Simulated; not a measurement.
# Al5Cl: from a guess to a relaxed structure, part 3 of 4

The task: take a trial cell of Al5Cl to zero force and stress.

DFT PBE, scalar-relativistic, plane waves, PAW. The steps go on from the part before.

## Step 6: A loose first relaxation (after the kick)

File input.yaml:

```yaml
crystal:
  lattice:
    - [5.5700321101, 0.0, 0.0]
    - [0.0, 4.4882138045, 0.0]
    - [-0.5090835411, 0.0, 9.9163662624]
  atoms:
    - { symbol: Al, position: [0.4740762613, 0.0, 0.818512007] }
    - { symbol: Al, position: [0.0906287767, 0.0, 0.3768300378] }
    - { symbol: Al, position: [0.5658606824, 0.5, 0.0062767093] }
    - { symbol: Al, position: [0.9107642128, 0.5, 0.511586217] }
    - { symbol: Al, position: [0.2087639914, 0.5, 0.7732388613] }
    - { symbol: Al, position: [0.8974253843, 0.5, 0.2406331591] }
    - { symbol: Al, position: [0.7118096368, 0.5, 0.751202815] }
    - { symbol: Al, position: [0.4026667142, 0.5, 0.258121781] }
    - { symbol: Al, position: [0.9721875234, 0.0, 0.6760346096] }
    - { symbol: Al, position: [0.3413612447, 0.0, 0.0979709081] }
    - { symbol: Cl, position: [0.9580541653, 0.0, 0.0157934393] }
    - { symbol: Cl, position: [0.4664014064, 0.0, 0.4737994555] }
basis:
  ecutwfc: 420
kpoints:
  mp_grid: { grid: [4, 4, 2] }
hamiltonian:
  xc: pbe
scf:
  occupations: { method: gaussian, width: 0.1 }
  lower_state_search: "off"
output:
  forces: true
  stress: true
  eigenvalues: true
relax:
  adjacent_minimum: "off"
  f_tol: 0.04
  max_steps: 70
  cell: { stress_tol: 0.4 }
```

The run is started by

```
dft run input.yaml --threads 1 --pin off --max-ram 2560MiB --backend cpu --events-out ev --progress --plain --runs-dir out
```

What it wrote:

```text
Warning: RAYON_NUM_THREADS=1 ignored (pool sized by the plan → 1); use --threads N
Engine: dft, x86_64-unknown-linux-gnu
Pseudopotentials: kind: paw
Pseudopotential: Al, paw, valence charge 3, recommended cutoff 420 eV (normal), Al.paw
Pseudopotential: Cl, paw, valence charge 7, recommended cutoff 420 eV (normal), Cl.paw
Functional definition: PBE
  parameter kappa = 0.804
  parameter beta = 0.06672455060314922
  exchange = pbe_x(kappa = kappa, mu = beta*pi^2/3)
  correlation = pbe_c(beta = beta)
Crystal: 12 atoms, lattice volume = 247.904 Å³
Basis set: ecut = 420 eV, 4837 PW (Γ), exchange–correlation on 80×60×144 points (8 copies of the dense FFT grid, shifted against one another)
Bands: 34, of which v1, the nominal top of the filled ones, is band 22 counted from 1 (21 counted from 0)
Symmetry: 2 space group operations
Space group: Pm (ITA 6), of the structure as read, at distance tolerance 6.3e-5 Å
k-points: 18 of 32 (time reversal used)
Non-local potential: Al, projectors of the file, l = 0: 2, l = 1: 2, l = 2: 1
Non-local potential: Cl, projectors of the file, l = 0: 2, l = 1: 2, l = 2: 2
PAW form: soft (Blöchl's): semilocal exchange-correlation on the pseudo side does not see the compensation charge
PAW one-centre angular grid: Al, 110 points (default); XC on 64 Gauss nodes
PAW one-centre angular grid: Cl, 110 points (default); XC on 64 Gauss nodes
Initial density: superposition of atomic densities (neutral atoms: chi_scale 0, normalization atom), corrected by the library's trained network
Initial wavefunctions: pseudopotential atomic-orbital guess
Functional: x = pbe(κ = 0.804, μ = 0.2195149727645171), c = pbe(β = 0.06672455060314922)
SCF iter   1: F=—  HF=-7533.248586 eV  |F-HF|=—  |Δ(HF+E_count)|=         —  Δρ=3.30e-3  dr2=5.79e-2  ethr=1.77e-3  ⟨swp⟩=7.4  Hψ=3197  notcnv=0  defer=1
preconditioner: auto → Kerker (q_TF=auto, 2.045 Å⁻¹)  [metal: Δε(μ)=0.061 eV  Ē_g=6.390 eV  σ=0.100 eV  W_gap=0.32  n_scr=38 (ndim 8)  ℏωp=14.9 eV  f_vac=0.000  D(μ)=6.57/eV (n_scr^D=44)]
SCF iter   2: F=—  HF=-7533.239601 eV  |F-HF|=—  |Δ(HF+E_count)|=   8.98e-3  Δρ=1.85e-3  dr2=1.83e-2  ethr=1.32e-4  ⟨swp⟩=1.0  Hψ=756  notcnv=0  defer=1
SCF iter   3: F=—  HF=-7533.235662 eV  |F-HF|=—  |Δ(HF+E_count)|=   3.94e-3  Δρ=3.28e-4  dr2=5.33e-4  ethr=4.16e-5  ⟨swp⟩=2.6  Hψ=831  notcnv=0  defer=1
SCF iter   4: F=—  HF=-7533.235617 eV  |F-HF|=—  |Δ(HF+E_count)|=   4.47e-5  Δρ=1.09e-4  dr2=5.93e-5  ethr=1.21e-6  ⟨swp⟩=2.3  Hψ=876  notcnv=0  defer=1
SCF iter   5: F=—  HF=-7533.235515 eV  |F-HF|=—  |Δ(HF+E_count)|=   1.02e-4  Δρ=2.93e-5  dr2=6.02e-6  ethr=1.35e-7  ⟨swp⟩=2.3  Hψ=903  notcnv=0  defer=1
SCF iter   6: F=—  HF=-7533.235517 eV  |F-HF|=—  |Δ(HF+E_count)|=   1.51e-6  Δρ=1.05e-5  dr2=6.23e-7  ethr=1.37e-8  ⟨swp⟩=2.4  Hψ=900  notcnv=0  defer=1
SCF iter   7: F=-7533.235517 eV  HF=-7533.235517 eV  |F-HF|=2.39e-8  |Δ(HF+E_count)|=   2.45e-7  Δρ=3.33e-6  dr2=9.26e-8  ethr=2.27e-10  ⟨swp⟩=10.4  Hψ=2896  notcnv=0
SCF 1 converged in 7 iterations: F = -7533.235517 eV  dr2 = 9.26e-8
relax step   1: F+E_penalty+E_count = -7533.23551695 eV  Δ(F+E_penalty+E_count) = +0.000e0 eV  max|allowed force component| = 2.321e-1 eV/Å  Δτ_max = 0.0000 Å  P = +0.204 GPa  Ω = 247.904 Å³  (7 SCF iters, dr2 threshold 1.00e-7 eV, accepted)
Crystal: 12 atoms, lattice volume = 250.150 Å³
Basis set: ecut = 420 eV, 4881 PW (Γ), exchange–correlation on 80×60×144 points (8 copies of the dense FFT grid, shifted against one another)
Initial density: handed on by an earlier stage of this run
Initial wavefunctions: those handed on with the density
iter 1 solved again at ethr=4.61e-4 eV; its pass at ethr=3.10e-3 eV (dr2=2.03e-1 eV) is discarded
SCF iter   1: F=—  HF=-7533.353204 eV  |F-HF|=—  |Δ(HF+E_count)|=         —  Δρ=4.51e-3  dr2=2.12e-1  ethr=4.61e-4  ⟨swp⟩=1.2  Hψ=3701  notcnv=0
preconditioner: auto → Kerker (q_TF=auto, 2.042 Å⁻¹)  [metal: Δε(μ)=0.010 eV  Ē_g=6.393 eV  σ=0.100 eV  W_gap=0.06  n_scr=38 (ndim 8)  ℏωp=14.8 eV  f_vac=0.000  D(μ)=5.13/eV (n_scr^D=38)]
SCF iter   2: F=—  HF=-7533.329744 eV  |F-HF|=—  |Δ(HF+E_count)|=   2.35e-2  Δρ=2.54e-3  dr2=6.62e-2  ethr=4.61e-4  ⟨swp⟩=1.0  Hψ=612  notcnv=0
SCF iter   3: F=—  HF=-7533.319671 eV  |F-HF|=—  |Δ(HF+E_count)|=   1.01e-2  Δρ=4.22e-4  dr2=1.12e-3  ethr=1.50e-4  ⟨swp⟩=2.0  Hψ=824  notcnv=0
SCF iter   4: F=—  HF=-7533.319375 eV  |F-HF|=—  |Δ(HF+E_count)|=   2.96e-4  Δρ=1.36e-4  dr2=1.16e-4  ethr=2.55e-6  ⟨swp⟩=2.2  Hψ=944  notcnv=0
SCF iter   5: F=—  HF=-7533.319386 eV  |F-HF|=—  |Δ(HF+E_count)|=   1.08e-5  Δρ=5.04e-5  dr2=1.34e-5  ethr=2.63e-7  ⟨swp⟩=2.6  Hψ=1012  notcnv=0
SCF iter   6: F=—  HF=-7533.319389 eV  |F-HF|=—  |Δ(HF+E_count)|=   2.67e-6  Δρ=1.35e-5  dr2=1.40e-6  ethr=3.04e-8  ⟨swp⟩=2.4  Hψ=968  notcnv=0
SCF iter   7: F=-7533.319389 eV  HF=-7533.319389 eV  |F-HF|=9.63e-9  |Δ(HF+E_count)|=   4.90e-7  Δρ=3.11e-6  dr2=4.55e-8  ethr=2.73e-9  ⟨swp⟩=7.8  Hψ=2735  notcnv=0
SCF 2 converged in 7 iterations: F = -7533.319389 eV  dr2 = 4.55e-8
relax step   2: F+E_penalty+E_count = -7533.31938904 eV  Δ(F+E_penalty+E_count) = -8.387e-2 eV  max|allowed force component| = 1.622e-1 eV/Å  Δτ_max = 0.1163 Å  P = -0.191 GPa  Ω = 250.150 Å³  energy of the carried Pulay correction = -5.408e-4 eV  (7 SCF iters, dr2 threshold 1.20e-6 eV, accepted)
Crystal: 12 atoms, lattice volume = 251.017 Å³
Basis set: ecut = 420 eV, 4883 PW (Γ), exchange–correlation on 80×60×144 points (8 copies of the dense FFT grid, shifted against one another)
iter 1 solved again at ethr=5.65e-4 eV; its pass at ethr=3.10e-3 eV (dr2=2.49e-1 eV) is discarded
SCF iter   1: F=—  HF=-7533.449556 eV  |F-HF|=—  |Δ(HF+E_count)|=         —  Δρ=5.92e-3  dr2=2.49e-1  ethr=5.65e-4  ⟨swp⟩=1.1  Hψ=4005  notcnv=0
preconditioner: auto → Kerker (q_TF=auto, 2.041 Å⁻¹)  [metal: Δε(μ)=0.036 eV  Ē_g=6.381 eV  σ=0.100 eV  W_gap=0.20  n_scr=38 (ndim 8)  ℏωp=14.8 eV  f_vac=0.000  D(μ)=5.31/eV (n_scr^D=38)]
SCF iter   2: F=—  HF=-7533.413394 eV  |F-HF|=—  |Δ(HF+E_count)|=   3.62e-2  Δρ=3.39e-3  dr2=8.26e-2  ethr=5.65e-4  ⟨swp⟩=1.0  Hψ=612  notcnv=0
SCF iter   3: F=—  HF=-7533.396618 eV  |F-HF|=—  |Δ(HF+E_count)|=   1.68e-2  Δρ=5.19e-4  dr2=1.08e-3  ethr=1.88e-4  ⟨swp⟩=2.6  Hψ=914  notcnv=0
SCF iter   4: F=—  HF=-7533.396366 eV  |F-HF|=—  |Δ(HF+E_count)|=   2.52e-4  Δρ=1.26e-4  dr2=8.32e-5  ethr=2.45e-6  ⟨swp⟩=2.2  Hψ=986  notcnv=0
SCF iter   5: F=—  HF=-7533.396382 eV  |F-HF|=—  |Δ(HF+E_count)|=   1.58e-5  Δρ=4.23e-5  dr2=8.28e-6  ethr=1.89e-7  ⟨swp⟩=2.7  Hψ=1021  notcnv=0
SCF iter   6: F=—  HF=-7533.396384 eV  |F-HF|=—  |Δ(HF+E_count)|=   1.65e-6  Δρ=1.38e-5  dr2=1.33e-6  ethr=2.73e-9  ⟨swp⟩=8.2  Hψ=2912  notcnv=0
SCF iter   7: F=-7533.396384 eV  HF=-7533.396384 eV  |F-HF|=2.26e-8  |Δ(HF+E_count)|=   2.47e-7  Δρ=3.97e-6  dr2=1.08e-7  ethr=2.73e-9  ⟨swp⟩=4.9  Hψ=2142  notcnv=0
SCF 3 converged in 7 iterations: F = -7533.396384 eV  dr2 = 1.08e-7
relax step   3: F+E_penalty+E_count = -7533.39638397 eV  Δ(F+E_penalty+E_count) = -7.699e-2 eV  max|allowed force component| = 2.217e-1 eV/Å  Δτ_max = 0.1947 Å  P = -0.192 GPa  Ω = 251.017 Å³  energy of the carried Pulay correction = -7.484e-4 eV  (7 SCF iters, dr2 threshold 1.20e-6 eV, accepted)
[... 10 lines left out ...]
relax step   4: F+E_penalty+E_count = -7533.48606578 eV  Δ(F+E_penalty+E_count) = -8.968e-2 eV  max|allowed force component| = 1.888e-1 eV/Å  Δτ_max = 0.1949 Å  P = -0.050 GPa  Ω = 250.055 Å³  energy of the carried Pulay correction = -5.181e-4 eV  (6 SCF iters, dr2 threshold 1.20e-6 eV, accepted)
[... 11 lines left out ...]
relax step   5: F+E_penalty+E_count = -7533.54665886 eV  Δ(F+E_penalty+E_count) = -6.059e-2 eV  max|allowed force component| = 1.448e-1 eV/Å  Δτ_max = 0.1924 Å  P = +0.140 GPa  Ω = 249.045 Å³  energy of the carried Pulay correction = -2.753e-4 eV  (6 SCF iters, dr2 threshold 1.20e-6 eV, accepted)
[... 12 lines left out ...]
relax step   6: F+E_penalty+E_count = -7533.58198430 eV  Δ(F+E_penalty+E_count) = -3.533e-2 eV  max|allowed force component| = 1.982e-1 eV/Å  Δτ_max = 0.2000 Å  P = -0.459 GPa  Ω = 253.635 Å³  energy of the carried Pulay correction = -1.370e-3 eV  (7 SCF iters, dr2 threshold 1.20e-6 eV, accepted)
[... 11 lines left out ...]
relax step   7: F+E_penalty+E_count = -7533.60240010 eV  Δ(F+E_penalty+E_count) = -2.042e-2 eV  max|allowed force component| = 1.419e-1 eV/Å  Δτ_max = 0.0775 Å  P = -0.066 GPa  Ω = 251.012 Å³  energy of the carried Pulay correction = -7.472e-4 eV  (6 SCF iters, dr2 threshold 1.20e-6 eV, accepted)
[... 11 lines left out ...]
relax step   8: F+E_penalty+E_count = -7533.60844325 eV  Δ(F+E_penalty+E_count) = -6.043e-3 eV  max|allowed force component| = 5.922e-2 eV/Å  Δτ_max = 0.1444 Å  P = -0.091 GPa  Ω = 250.630 Å³  energy of the carried Pulay correction = -6.559e-4 eV  (6 SCF iters, dr2 threshold 1.20e-6 eV, accepted)
[... 12 lines left out ...]
relax step   9: F+E_penalty+E_count = -7533.61228997 eV  Δ(F+E_penalty+E_count) = -3.847e-3 eV  max|allowed force component| = 3.148e-2 eV/Å  Δτ_max = 0.0510 Å  P = +0.000 GPa  Ω = 250.228 Å³  energy of the carried Pulay correction = -5.596e-4 eV  (7 SCF iters, dr2 threshold 2.19e-7 eV, accepted)
Basis set: ecut = 420 eV, 4903 PW (Γ), exchange–correlation on 80×64×144 points (8 copies of the dense FFT grid, shifted against one another)
Initial wavefunctions: pseudopotential atomic-orbital guess (no wavefunctions were taken with the density)
iter 1 solved again at ethr=8.05e-7 eV; its pass at ethr=3.10e-3 eV (dr2=3.54e-4 eV) is discarded
SCF iter   1: F=—  HF=-7533.615625 eV  |F-HF|=—  |Δ(HF+E_count)|=         —  Δρ=5.80e-5  dr2=7.93e-7  ethr=8.05e-7  ⟨swp⟩=3.0  Hψ=4523  notcnv=0
eigensolver tolerance schedule: the retry pair's looser diagonalisation over-reported the residual by 445.87 of it (diagonalisation noise at 0.13 of the residual, at the tolerance the schedule requests for it); recorded, not acted on — ethr = c·dr2/N_el stays at c = 1.0e-1
preconditioner: auto → Kerker (q_TF=auto, 2.042 Å⁻¹)  [metal: Δε(μ)=0.078 eV  Ē_g=6.406 eV  σ=0.100 eV  W_gap=0.42  n_scr=38 (ndim 8)  ℏωp=14.8 eV  f_vac=0.000  D(μ)=3.19/eV (n_scr^D=12)]
SCF iter   2: F=—  HF=-7533.615859 eV  |F-HF|=—  |Δ(HF+E_count)|=   2.34e-4  Δρ=3.06e-5  dr2=2.20e-7  ethr=1.80e-9  ⟨swp⟩=2.1  Hψ=1012  notcnv=0
SCF iter   3: F=-7533.615864 eV  HF=-7533.615864 eV  |F-HF|=1.02e-8  |Δ(HF+E_count)|=   5.41e-6  Δρ=2.00e-6  dr2=5.92e-9  ethr=1.75e-11  ⟨swp⟩=6.1  Hψ=3060  notcnv=0
SCF 10 converged in 3 iterations: F = -7533.615864 eV  dr2 = 5.92e-9
relax step  10: F+E_penalty+E_count = -7533.61586427 eV  Δ(F+E_penalty+E_count) = -3.574e-3 eV  max|allowed force component| = 3.125e-2 eV/Å  Δτ_max = 0.0000 Å  P = +0.019 GPa  Ω = 250.228 Å³  stress off target by 1.03e-1 GPa  SCF on the basis re-selected at this cell (its energy is not comparable with the rows above)  (3 SCF iters)
basis re-selected at this cell: Δ(F+E_penalty+E_count) = -3.574e-3 eV, ΔP = +0.019 GPa vs the last step (what re-selecting the basis moved, of the pressure what is left beyond the Pulay correction that the steps carried, after the strain that the cell walked since its last selection, with what the two solves' SCF thresholds leave and, on support functions, any second-order correction that the steps lacked; it is no measure of the basis error at this ecutwfc). The dense FFT grid was sized anew with the basis: this SCF ran on 40×32×72 points, the steps before it on 40×30×72, so part of this shift can come from that change (see relax.cell in the input reference). This SCF's stress stands 1.03e-1 GPa from its target on what of the cell is left free (relax.cell.stress_tol is 4.00e-1 GPa) and its largest allowed force component is 3.12e-2 eV/Å (relax.f_tol is 4.00e-2 eV/Å): within both
SCF converged after 3 iterations
Free energy (F): -7533.615864 eV
Harris-Foulkes:  -7533.615864 eV  (|F-HF|=1.02e-8)
Internal energy: -7533.599918 eV  (E = F + TS)
E sigma→0 (E₀):  -7533.607891 eV
Entropy (-TS):   -0.015946 eV (-1.329 meV/atom)
Fermi energy:    5.511688 eV
--- Per-component energies (eV) ---
  E_band       = 16.999987
  E_kinetic    = 535.080901
  E_local      = -562.734344  (includes V_loc(G=0)·N_el)
  E_nonlocal   = 163.715812
  E_hartree    = 216.304141
  E_xc         = -602.666585
  E_vxc        = -521.734950  (∫ρ·V_xc dr)
  E_paw        = -5991.499896  (= ΣΔE_a)
  E_vpaw       = -29.936053  (= ΣTr[D̂ρ^β])
  E_aug_tail   = 0.000163  (compensation charges beyond the density's cutoff)
  E_ewald      = -1291.800108
  E_smearing   = -0.015946  (= −TS)
  E_closure    = -0.000000  (closes the sum)
  Σ components = -7533.615864   (vs F -7533.615864, Δ=0.00e0)
--- Forces (eV/Å), atoms counted from 1 ---
  atom   1  Al     0.00041681     0.00000000     0.00507062
  atom   2  Al    -0.03124986    -0.00000000     0.01595568
  atom   3  Al    -0.00954264     0.00000000    -0.01409774
  atom   4  Al     0.00029568     0.00000000    -0.00970777
  atom   5  Al     0.01047990    -0.00000000     0.01570320
  atom   6  Al     0.00880046    -0.00000000     0.00573298
  atom   7  Al     0.00545408    -0.00000000     0.01109824
  atom   8  Al     0.01570697     0.00000000     0.00987403
  atom   9  Al    -0.00355701     0.00000000    -0.01920977
  atom  10  Al    -0.01217328     0.00000000    -0.01449215
  atom  11  Cl     0.02380205     0.00000000    -0.01675228
  atom  12  Cl    -0.00845262     0.00000000     0.01083443
  max |Σ_I F_I| component: 1.95e-5 eV/Å
--- Stress (GPa, compression-positive) ---
       -0.037571      -0.000000      -0.044761
       -0.000000       0.103485      -0.000000
       -0.044761      -0.000000      -0.007979
  P = ⅓ Tr σ = 0.0193 GPa (0.193 kbar)
--- Band table (eV; the first three rows and the last of 18) ---
  k-point 0: bands = ["-10.7669", "-10.7216", "-3.5194", "-2.4866", "-1.6774", "-0.7985", "-0.7146", "0.6295", "0.9147", "1.1430", "1.1988", "1.1996", "1.7739", "2.1755", "2.9598", "3.2866", "3.5639", "4.0442", "4.6459", "4.8301", "4.8901", "5.0566", "5.4124", "6.1213", "6.7699", "6.9481", "7.3052", "7.7861", "7.9200", "8.1938", "8.5802", "8.8915", "9.0276", "9.2205"]
  k-point 1: bands = ["-10.7601", "-10.7286", "-3.4983", "-2.6820", "-1.0566", "-0.9359", "-0.4323", "-0.3379", "0.8952", "1.0019", "1.0940", "1.1561", "1.7642", "3.2884", "3.3779", "3.4228", "3.4921", "3.8893", "4.1652", "4.4527", "4.6886", "5.6260", "5.8950", "6.0781", "6.2369", "6.7369", "7.3186", "7.4264", "7.7539", "8.2335", "8.3887", "8.6139", "8.7793", "9.3299"]
  k-point 2: bands = ["-10.7427", "-10.7018", "-3.1640", "-2.2092", "-1.3568", "-0.6985", "-0.5948", "0.0686", "0.5790", "0.7122", "0.8253", "1.6069", "1.7043", "2.0593", "2.2176", "2.5134", "3.3877", "3.5124", "3.8084", "4.7110", "4.8169", "4.9561", "5.7241", "5.7783", "6.3464", "7.2189", "7.3533", "7.8660", "8.4402", "8.5511", "8.8009", "8.9341", "9.0113", "9.6052"]
  k-point 17: bands = ["-10.7024", "-10.6731", "-1.7311", "-1.6782", "-1.6128", "-1.4646", "-0.6985", "-0.5263", "-0.0385", "0.2240", "0.6840", "0.8168", "1.1254", "1.3463", "2.4920", "2.5757", "2.6330", "2.9242", "4.5537", "5.0901", "5.1309", "5.2978", "6.5401", "6.7855", "6.8505", "7.5455", "8.1966", "8.4513", "8.5501", "8.7411", "8.9375", "9.2719", "9.3457", "9.7531"]
--- Relaxed structure (9 steps of the walk, 9 accepted, 1 SCFs on fresh bases) ---
  F+E_penalty+E_count = -7533.61586427 eV   max|allowed force component| = 3.125e-2 eV/Å   (the final SCF, on the basis selected at the relaxed cell)
  cell:  # Å, volume = 250.2284 Å³
    - [5.6855823534285, 0.0, -0.2829721115399502]
    - [0.0, 4.56070440887814, 0.0]
    - [-1.0234216580973288, 0.0, 9.700989150557914]
  atoms:
    - { symbol: Al, position: [0.4771266696091988, 0.0, 0.8038388817014805] }
    - { symbol: Al, position: [0.014693851814046345, 0.0, 0.4059677372001854] }
    - { symbol: Al, position: [0.6122100514312466, 0.49999999999999994, 0.006864074209294512] }
    - { symbol: Al, position: [0.8024364292411599, 0.49999999999999994, 0.489836319201702] }
    - { symbol: Al, position: [0.20892270118106748, 0.49999999999999994, 0.7708555012911322] }
    - { symbol: Al, position: [0.9533182260648669, 0.49999999999999994, 0.24357626272707902] }
    - { symbol: Al, position: [0.711840657988896, 0.49999999999999994, 0.7492616148537945] }
    - { symbol: Al, position: [0.46046085179141694, 0.49999999999999994, 0.25431591538842646] }
    - { symbol: Al, position: [0.9459445883950129, 0.0, 0.6877026432075817] }
    - { symbol: Al, position: [0.39947426104702527, 0.0, 0.08753989576793193] }
    - { symbol: Cl, position: [1.0033711075198073, 0.0, 0.02443465328767431] }
    - { symbol: Cl, position: [0.4102006036162555, 0.0, 0.4758065011637167] }
```

Wall time 3.8 min (1 thread of Intel Xeon at 2.50GHz (Skylake/Cascade Lake), shared host); peak memory 0.47 GiB.

The steps of the relaxation:

| step | E - E(step 1) (eV/cell) | largest force component (eV/Å) | pressure (GPa) | volume (Å³) |
| --- | --- | --- | --- | --- |
| 1 | 0.0000 | 0.2321 | 0.20 | 247.90 |
| 2 | -0.0839 | 0.1622 | -0.19 | 250.15 |
| 3 | -0.1609 | 0.2217 | -0.19 | 251.02 |
| 4 | -0.2505 | 0.1888 | -0.05 | 250.06 |
| 5 | -0.3111 | 0.1448 | 0.14 | 249.04 |
| 6 | -0.3465 | 0.1982 | -0.46 | 253.64 |
| 7 | -0.3669 | 0.1419 | -0.07 | 251.01 |
| 8 | -0.3729 | 0.0592 | -0.09 | 250.63 |
| 9 | -0.3768 | 0.0315 | 0.00 | 250.23 |
| 10 | -0.3803 | 0.0312 | 0.02 | 250.23 |

Step 1 is the start. Step 10 repeats the geometry before it on a plane-wave basis chosen anew for that cell, so its energy need not be comparable with the rows above.

|  | before | after | change |
| --- | --- | --- | --- |
| a (Å) | 5.570 | 5.693 | +2.2 % |
| b (Å) | 4.488 | 4.561 | +1.6 % |
| c (Å) | 9.929 | 9.755 | -1.8 % |
| β (°) | 92.94 | 98.87 | +6.4 % |
| volume (Å³/atom) | 20.66 | 20.85 | +0.9 % |
| shortest distance (Å) | 2.246 | 2.244 | -0.1 % |
| space group (0.01 Å) | Pm | Pm | same |

Forces and stress were held to the start's 2 operations: a distortion of lower symmetry was not tested.

(Continued in part 4 of 4.)
